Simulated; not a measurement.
# GaB (triplet): one geometry, many settings

What do other methods and options give for GaB (triplet) at this geometry, and how long do they take?

Method: the settings change from run to run; program: unnamed code, Gaussian basis.

13 further runs of the same task are left out: 1 for a known fault of the program, 5 that didn't finish, 7 set aside as unsound or not needed. Runs told in other sessions of the task aren't counted.

## 1. The geometry

The geometry is a PBE0/def2-TZVP stationary point (not a proven minimum) of the parent state, kept for this charge and spin. No spin-orbit coupling is included. The filled d shell of Ga may be among the frozen orbitals whatever the setting's name suggests.

2 atoms, charge 0, spin multiplicity 3.

Atoms are counted from 1 here; the program's logs count them from 0.

No contacts short enough for the rule that draws bonds.

## 2. BCCD on ROHF/def2-SVPD

Input file in.yaml:

```yaml
crystal:
  periodic: [false, false, false]
  atoms:
    - {symbol: B, position_ang: [0.000000, 0.000000, 0.000000]}
    - {symbol: Ga, position_ang: [0.000000, 0.000000, 2.772800]}
basis:
  gaussian: {orbitals: def2-SVPD, fitting: {mean_field: def2-universal-jkfit}, point_charges: [{charge: -0.50, position_ang: [4.489, -0.638, -0.693]}]}
magnetization: {spin_polarized: false, initial_magnetization: 2}
correlation: {method: bccd, electrons: outside_noble_gas}
```

On the command line:

```bash
$ dft run in.yaml --threads 1 --pin off --events-out ev --progress --plain --max-ram 2393MiB
```

The log of the run, cut to the lines that bear on the results:

```text
Functional definition: HF
  name "HF"
  cite "Fock, Z. Phys. 61, 126 (1930) doi:10.1007/BF01340294"
  parent pbe
[...]
341 factors; integrals over basis functions are off by at most 1.7e-1 eV
[...]
mean field -52994.05292385 eV, -1947.4955242924 hartree, gradient 2.1e-6 eV, S^2 2.000000; 21 other end points of the search recorded, 0 dependent functions left out
[...]
determinant -52994.05292385 eV, -1947.4955242924 hartree, with singles and doubles -52997.40188067 eV, -1947.6185961854 hartree
determinant -52993.97188665 eV, -1947.4925462300 hartree, with singles and doubles -52997.33236578 eV, -1947.6160415604 hartree
determinant -52993.42970013 eV, -1947.4726212430 hartree, with singles and doubles -52996.81620311 eV, -1947.5970729320 hartree
determinant -52993.41411109 eV, -1947.4720483563 hartree, with singles and doubles -52996.80913315 eV, -1947.5968131157 hartree
determinant -52993.13185704 eV, -1947.4616757114 hartree, with singles and doubles -52996.81261453 eV, -1947.5969410540 hartree
determinant -52993.02628170 eV, -1947.4577958890 hartree, with singles and doubles -52996.19645608 eV, -1947.5742976489 hartree
determinant -52992.91186385 eV, -1947.4535911106 hartree, with singles and doubles -52996.08921754 eV, -1947.5703567052 hartree
determinant -52994.05292385 eV, -1947.4955242924 hartree, with singles and doubles -52997.38013677 eV, -1947.6177971117 hartree
determinant -52993.97188665 eV, -1947.4925462300 hartree, with singles and doubles -52997.31070753 eV, -1947.6152456343 hartree
15 core orbitals not correlated: weight in the atoms' cores, before any rotation towards them, 1.000 or more for the frozen orbitals, at most 0.000 for the correlated occupied ones
reference -52994.05292385 eV, -1947.4955242924 hartree; 4, 2 occupied and 39, 41 virtual orbitals, 341 factors
second order -2.32533385 eV of doubles, -0.07613725 eV of singles
cycle   1  -3.34276980 eV  change   -1.6e-2 eV  update   2.8e-2
[...]
cycle  18  -3.33280480 eV  change    2.9e-7 eV  update   3.3e-6
WARN: the results are in doubt because among natural orbitals full CI differs from the method by -0.083 eV
Total energy: -52997.38572865 eV, -1947.6180026097 hartree
In doubt: among natural orbitals full CI differs from the method by -0.083 eV
```

Wall time 14 s (1 thread of AMD EPYC 7B13, shared host).

From the report: correlation -3.3328 eV; largest double amplitude 0.07. The program marks this result as in doubt; its last lines say why.

## 3. CCSDT on UHF/aug-cc-pVDZ

Input file in.yaml:

```yaml
crystal:
  periodic: [false, false, false]
  atoms:
    - {symbol: B, position_ang: [0.000000, 0.000000, 0.000000]}
    - {symbol: Ga, position_ang: [0.000000, 0.000000, 2.772800]}
basis:
  gaussian: {orbitals: aug-cc-pVDZ}
magnetization: {spin_polarized: true, initial_magnetization: 2}
correlation: {method: ccsdt, electrons: outside_noble_gas}
scf: {omitted_lower_state_checks: [cluster_reference]}
```

Launched as before.

The log of the run, cut to the lines that bear on the results:

```text
Functional definition: HF
  name "HF"
  cite "Fock, Z. Phys. 61, 126 (1930) doi:10.1007/BF01340294"
  parent pbe
[...]
1041 factors; integrals over basis functions are off by at most 1.6e-7 eV
[...]
mean field -53000.91193597 eV, -1947.7475883386 hartree, gradient 1.9e-6 eV, S^2 2.043556; 18 other end points of the search recorded, 0 dependent functions left out
15 core orbitals not correlated: weight in the atoms' cores, before any rotation towards them, 1.000 or more for the frozen orbitals, at most 0.000 for the correlated occupied ones
reference -53000.91193597 eV, -1947.7475883386 hartree; 4, 2 occupied and 40, 42 virtual orbitals, 1041 factors
second order -2.20357362 eV of doubles, -0.00000000 eV of singles
cycle   1  -2.78872028 eV  change   -5.9e-1 eV  update   9.6e-2
[...]
cycle  22  -3.40844358 eV  change    6.4e-7 eV  update   3.0e-7
Total energy: -53004.32037955 eV, -1947.8728463297 hartree
Checks for a lower state left out: cluster_reference
```

It took 16 s on 1 thread of AMD EPYC 7B13, shared host; peak memory 0.25 GiB.

From the report: ⟨S²⟩ of the determinant 2.044 (pure triplet: 2.00); correlation -3.4084 eV; T1 0.081; largest double amplitude 0.11.

## 4. BCCD/cc-pVDZ

Input file in.yaml:

```yaml
crystal:
  periodic: [false, false, false]
  atoms:
    - {symbol: B, position_ang: [0.000000, 0.000000, 0.000000]}
    - {symbol: Ga, position_ang: [0.000000, 0.000000, 2.772800]}
basis:
  gaussian: {orbitals: cc-pVDZ}
magnetization: {spin_polarized: true, initial_magnetization: 2}
hamiltonian: {xc: {name: PBE}}
correlation: {method: bccd, electrons: valence}
scf: {lower_state_search: off}
```

The command is unchanged.

The log of the run, cut to the lines that bear on the results:

```text
Functional definition: PBE
  name "PBE"
  cite "Perdew, Burke & Ernzerhof, Phys. Rev. Lett. 77, 3865 (1996) doi:10.1103/PhysRevLett.77.3865"
  parent pbe
[...]
457 factors; integrals over basis functions are off by at most 9.8e-4 eV
[...]
mean field -53039.19294629 eV, -1949.1543895198 hartree, gradient 3.2e-7 eV, S^2 2.002870; 0 other end points of the search recorded, 0 dependent functions left out
10 core orbitals not correlated: weight in the atoms' cores, before any rotation towards them, 1.000 or more for the frozen orbitals, at most 0.000 for the correlated occupied ones
reference -53000.08234765 eV, -1947.7171015299 hartree; 9, 7 occupied and 22, 24 virtual orbitals, 457 factors
second order -3.14738616 eV of doubles, -0.50191902 eV of singles
cycle   1  -3.97464964 eV  change   -4.5e-1 eV  update   8.8e-2
[...]
cycle  14  -4.32132019 eV  change    1.0e-5 eV  update   9.1e-6
WARN: these amplitudes may be one of several solutions (largest doubles amplitude 0.12, level shift 0.58 eV)
Total energy: -53004.40366783 eV, -1947.8759071176 hartree
Checks for a lower state left out: stability, starts, cluster_reference, orbital_swaps, neighbouring_geometries, increment
```

It took 1.3 s on 1 thread of AMD EPYC 7B13, shared host.

From the report: ⟨S²⟩ of the determinant 2.003 (pure triplet: 2.00); correlation -4.3213 eV; largest double amplitude 0.12. The report flags that the cluster equations may have other roots.

## 5. MP2 on UHF/aug-cc-pVDZ

Input file in.yaml:

```yaml
crystal:
  periodic: [false, false, false]
  atoms:
    - {symbol: B, position_ang: [0.000000, 0.000000, 0.000000]}
    - {symbol: Ga, position_ang: [0.000000, 0.000000, 2.772800]}
basis:
  gaussian: {orbitals: aug-cc-pVDZ}
magnetization: {spin_polarized: true, initial_magnetization: 2}
correlation: {method: mp2, electrons: outside_noble_gas}
```

Launched as before.

The log of the run, cut to the lines that bear on the results:

```text
Functional definition: HF
  name "HF"
  cite "Fock, Z. Phys. 61, 126 (1930) doi:10.1007/BF01340294"
  parent pbe
[...]
640 factors; integrals over basis functions are off by at most 5.2e-4 eV
[...]
mean field -53000.91192817 eV, -1947.7475880518 hartree, gradient 2.9e-6 eV, S^2 2.043556; 18 other end points of the search recorded, 0 dependent functions left out
15 core orbitals not correlated: weight in the atoms' cores, before any rotation towards them, 1.000 or more for the frozen orbitals, at most 0.000 for the correlated occupied ones
reference -53000.91192817 eV, -1947.7475880518 hartree; 4, 2 occupied and 40, 42 virtual orbitals, 640 factors
second order -2.20357239 eV of doubles, -0.00000000 eV of singles
Total energy: -53003.11550056 eV, -1947.8285678435 hartree
```

It took 6.5 s on 1 thread of AMD EPYC 7B13, shared host.

From the report: ⟨S²⟩ of the determinant 2.044 (pure triplet: 2.00).

## 6. BCCD(T) on UHF/aug-cc-pVDZ

Edit in.yaml of step 5 so:

```diff
@@ -8,2 +8,5 @@
 magnetization: {spin_polarized: true, initial_magnetization: 2}
-correlation: {method: mp2, electrons: outside_noble_gas}
+hamiltonian: {pseudopotentials: {relativity: none}}
+correlation: {method: bccd_t, electrons: outside_noble_gas}
+scf: {lower_state_search: light}
+output: {forces: true}
```

Launched as before.

The log of the run, cut to the lines that bear on the results:

```text
Functional definition: HF
  name "HF"
  cite "Fock, Z. Phys. 61, 126 (1930) doi:10.1007/BF01340294"
  parent pbe
[...]
640 factors; integrals over basis functions are off by at most 5.2e-4 eV
[...]
mean field -53000.91192817 eV, -1947.7475880518 hartree, gradient 2.9e-6 eV, S^2 2.043556; 25 other end points of the search recorded, 0 dependent functions left out
determinant -53000.91192817 eV, -1947.7475880518 hartree, with singles and doubles -53004.13557831 eV, -1947.8660550094 hartree
determinant -53000.32162313 eV, -1947.7258947419 hartree, with singles and doubles -53003.58387799 eV, -1947.8457803964 hartree
determinant -53000.07307668 eV, -1947.7167608281 hartree, with singles and doubles -53003.59221312 eV, -1947.8460867068 hartree
determinant -52999.86149400 eV, -1947.7089853082 hartree, with singles and doubles -53002.84750258 eV, -1947.8187190994 hartree
[...]
determinant -53000.07307668 eV, -1947.7167608281 hartree, with singles and doubles -53003.58130244 eV, -1947.8456857469 hartree
15 core orbitals not correlated: weight in the atoms' cores, before any rotation towards them, 1.000 or more for the frozen orbitals, at most 0.000 for the correlated occupied ones
reference -53000.91192817 eV, -1947.7475880518 hartree; 4, 2 occupied and 40, 42 virtual orbitals, 640 factors
second order -2.20357239 eV of doubles, -0.00000000 eV of singles
cycle   1  -3.21776645 eV  change   -1.1e-2 eV  update   2.4e-2
[...]
cycle  17  -3.20386472 eV  change   -1.7e-7 eV  update   2.3e-7
perturbative correction -0.14850570 eV, -0.0054574837 hartree
[...]
Total energy: -53004.26429858 eV, -1947.8707853922 hartree
Atom 0 at     0.000000     0.000000     0.000000 Å, force     0.000000    -0.000000     1.179576 eV/Å
Atom 1 at     0.000000     0.000000     2.772800 Å, force    -0.000000     0.000000    -1.179576 eV/Å
Dipole moment:     0.000000     0.000000     0.503570 e Å
```

It took 30 s on 1 thread of AMD EPYC 7B13, shared host; peak memory 0.27 GiB.

From the report: ⟨S²⟩ of the determinant 2.044 (pure triplet: 2.00); correlation -3.3524 eV; largest double amplitude 0.08.

## 7. CCSD on ROHF/def2-SVP

Input file in.yaml:

```yaml
crystal:
  periodic: [false, false, false]
  atoms:
    - {symbol: B, position_ang: [0.000000, 0.000000, 0.000000]}
    - {symbol: Ga, position_ang: [0.000000, 0.000000, 2.772800]}
basis:
  gaussian: {orbitals: def2-SVP}
magnetization: {spin_polarized: false, initial_magnetization: 2}
correlation: {method: ccsd, electrons: all}
accuracy: high
```

Launched as before.

The log of the run, cut to the lines that bear on the results:

```text
Functional definition: HF
  name "HF"
  cite "Fock, Z. Phys. 61, 126 (1930) doi:10.1007/BF01340294"
  parent pbe
[...]
789 factors; integrals over basis functions are off by at most 4.7e-9 eV
[...]
mean field -52994.03402262 eV, -1947.4948296849 hartree, gradient 2.3e-8 eV, S^2 2.000000; 19 other end points of the search recorded, 0 dependent functions left out
[...]
determinant -52994.03402262 eV, -1947.4948296849 hartree, with singles and doubles -53001.58307296 eV, -1947.7722521681 hartree
determinant -52993.41845160 eV, -1947.4722078671 hartree, with singles and doubles -53001.04715629 eV, -1947.7525575938 hartree
determinant -52993.19193462 eV, -1947.4638835217 hartree, with singles and doubles -53001.05458554 eV, -1947.7528306135 hartree
determinant -52992.93017760 eV, -1947.4542641288 hartree, with singles and doubles -53000.35538639 eV, -1947.7271355186 hartree
determinant -52991.41747456 eV, -1947.3986733171 hartree, with singles and doubles -52998.95775478 eV, -1947.6757735043 hartree
determinant -52988.90362276 eV, -1947.3062909674 hartree, with singles and doubles -52997.43898574 eV, -1947.6199597717 hartree
determinant -52994.03402262 eV, -1947.4948296849 hartree, with singles and doubles -53001.58471527 eV, -1947.7723125218 hartree
determinant -52993.41845160 eV, -1947.4722078671 hartree, with singles and doubles -53001.06373042 eV, -1947.7531666818 hartree
determinant -52993.19193462 eV, -1947.4638835217 hartree, with singles and doubles -53001.05218838 eV, -1947.7527425196 hartree
reference -52994.03402262 eV, -1947.4948296849 hartree; 19, 17 occupied and 27, 29 virtual orbitals, 789 factors
second order -7.11729882 eV of doubles, -0.06828944 eV of singles
cycle   1  -7.55069652 eV  change   -3.9e-6 eV  update   2.5e-6
[...]
cycle  13  -7.55070099 eV  change   -3.4e-9 eV  update   2.9e-9
Total energy: -53001.58472361 eV, -1947.7723128281 hartree
```

Wall time 40 s (1 thread of AMD EPYC 7B13, shared host); peak memory 0.27 GiB.

From the report: correlation -7.5507 eV; T1 0.029; largest double amplitude 0.11.

## 8. All runs side by side


| level | correlated | functions | energy (eV) | from RCCSDT(Q) (meV) | time |
| --- | --- | --- | --- | --- | --- |
| BCCD on ROHF/def2-SVPD (beside a point charge) † | outside noble gas | 58 | -52997.3857 |  | 14 s |
| CCSDT on UHF/aug-cc-pVDZ | outside noble gas | 59 | -53004.3204 | 8.1 | 16 s |
| BCCD/cc-pVDZ (on PBE orbitals) † | valence | 41 | -53004.4037 |  | 1.3 s |
| MP2 on UHF/aug-cc-pVDZ | outside noble gas | 59 | -53003.1155 | 1212.9 | 6.5 s |
| BCCD(T) on UHF/aug-cc-pVDZ | outside noble gas | 59 | -53004.2643 |  | 30 s |
| CCSD on ROHF/def2-SVP | all | 46 | -53001.5847 |  | 40 s |

## 9. What came out

| quantity | value |
| --- | --- |
| runs | 6 |
| quickest | BCCD/cc-pVDZ (on PBE orbitals) †, 1.3 s |
| slowest | CCSD on ROHF/def2-SVP, 40 s |

**Reading.** Total energies in different bases, with other cores or another treatment of relativity can't be set against each other. «valence» and «outside noble gas» are the program's key words; the logs give how many orbitals each freezes, and for Ga to Kr the 3d shell needn't follow the word's plain sense. CCSD on ROHF/def2-SVP took 30 times as long as BCCD/cc-pVDZ (on PBE orbitals) †; the jobs differ in more than the method. Among the correlated runs with a miss given, it spans +8 to +1213 meV.
